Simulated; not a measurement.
# In2Ni3S2: from the listed structure to its properties

Aim: for In2Ni3S2, relax cell and atoms and see whether it has a gap, which orbitals make up the states near it and how charge is shared.

Computed with an electronic-structure code (DFT LDA, scalar-relativistic, plane waves, PAW, unless a step's input says otherwise).

**1. The system as given**

It takes space group R-3m (No. 166, trigonal). The conventional cell has a = 5.378 Å, b = 5.378 Å, c = 13.482 Å, α = 90.00°, β = 90.00°, γ = 120.00°. In (site symmetry -3m) has 6 Ni at 2.69 Å and 2 S at 3.01 Å as nearest neighbours. Around In (site symmetry -3m) lie 6 Ni at 2.73 Å. Ni (site symmetry 2/m) has 2 S at 2.15 Å as nearest neighbours. Around S (site symmetry 3m) lie 3 Ni at 2.15 Å and 1 In at 3.01 Å.

Coordinates:

```
CELL_PARAMETERS angstrom
2.68884 1.55240 4.49403
-2.68884 1.55240 4.49403
0.00000 -3.10481 4.49403
ATOMIC_POSITIONS crystal
In 0.50000 0.50000 0.50000
In 0.00000 0.00000 0.00000
Ni 0.50000 0.00000 0.00000
Ni 0.00000 0.50000 0.00000
Ni 0.00000 0.00000 0.50000
S 0.72308 0.72308 0.72308
S 0.27692 0.27692 0.27692
```

The structure comes from the Materials Project (structure only).

(A quick probe on a coarse mesh, which set the mesh and smearing, is not shown.)

**3. Full relaxation**

Contents of input.yaml:

```yaml
crystal:
  lattice:
    - [2.6888421947, 1.5524037649, 4.4940345138]
    - [-2.6888421947, 1.5524037649, 4.4940345138]
    - [0.0, -3.1048075299, 4.4940345138]
  atoms:
    - { symbol: In, position: [0.5, 0.5, 0.5] }
    - { symbol: In, position: [0.0, 0.0, 0.0] }
    - { symbol: Ni, position: [0.5, 0.0, 0.0] }
    - { symbol: Ni, position: [0.0, 0.5, 0.0] }
    - { symbol: Ni, position: [0.0, 0.0, 0.5] }
    - { symbol: S, position: [0.72308081, 0.72308081, 0.72308081] }
    - { symbol: S, position: [0.27691919, 0.27691919, 0.27691919] }
basis:
  ecutwfc: 420
kpoints:
  mp_grid: { grid: [9, 9, 9] }
hamiltonian:
  xc: lda
scf:
  occupations: { method: gaussian, width: 0.1 }
output:
  forces: true
  stress: true
  eigenvalues: true
relax:
  adjacent_minimum: "off"
  f_tol: 0.005
  max_steps: 80
  cell: { stress_tol: 0.05 }
```

Launch:

```bash
$ dft run input.yaml --threads 2 --pin off --max-ram 5120MiB --backend cpu --events-out ev --progress --plain --runs-dir out
```

Further runs follow: electronic structure at the relaxed geometry.

Before running it: what results should come out? Wanted: relaxed cell; volume; formation energy; gap; states at the Fermi level; Bader charges.

As calculated:

| quantity | value |
| --- | --- |
| relaxed cell (conventional) | a = 5.263 Å, b = 5.263 Å, c = 13.235 Å, α = 90.00°, β = 90.00°, γ = 120.00° |
| space group (0.01 Å) | R-3m (No. 166) |
| volume | 15.12 Å³/atom |
| formation energy (elements from runs with the same settings, not shown) | -0.51 eV/atom |
| gap | none (metal) |
| states at the Fermi level | 3.18 per eV per cell |
| Bader charges | In +0.63 to +0.67, Ni -0.02, S -0.62 e |

**Reading.** The relaxed volume is 6.0 % smaller than at the start. Against the measured lattice constant a of In2Ni3S2, 5.37 Å (300 K; “Quantum Linear Magnetoresistance and Fermi Liquid Behavior in Kagome Metal Ni3In2S2”, 2024, arxiv:2402.10096), the calculated 5.263 Å is off by -2.0 %. Measured lattice constant c of In2Ni3S2: 13.53 Å (300 K; “Quantum Linear Magnetoresistance and Fermi Liquid Behavior in Kagome Metal Ni3In2S2”, 2024, arxiv:2402.10096). This calculation gives 13.235 Å (-2.2 %). 2 values of this kind are on record (13.53 to 13.56 Å); this one was drawn at random. That is the cell relaxed with LDA, without thermal expansion or zero-point motion. It comes out metallic. Of the projected weight within 0.25 eV of the Fermi level, the largest part is Ni 3d (58 %) and S 3p (21 %). Charge transfer between the atoms is moderate (Bader charges up to 0.7 e). The final runs have no spin polarisation, so no magnetic state was tried and one may lie lower.

**Sources of the measured values.**

From “Quantum Linear Magnetoresistance and Fermi Liquid Behavior in Kagome Metal Ni3In2S2”, 2024, arxiv:2402.10096, for a bulk crystal of In2Ni3S2 at 300 K: lattice constant a 5.37 Å; lattice constant c 13.53 Å.

Wall times with 7 atoms in the input: LDA single point (2 runs), 6.9 s to 1.8 min each; LDA cell relaxation, 2 min. They ran on 2 threads of Arm Neoverse V2. This isn't a like-for-like benchmark. The hosts were shared with other jobs. The program was a development build.
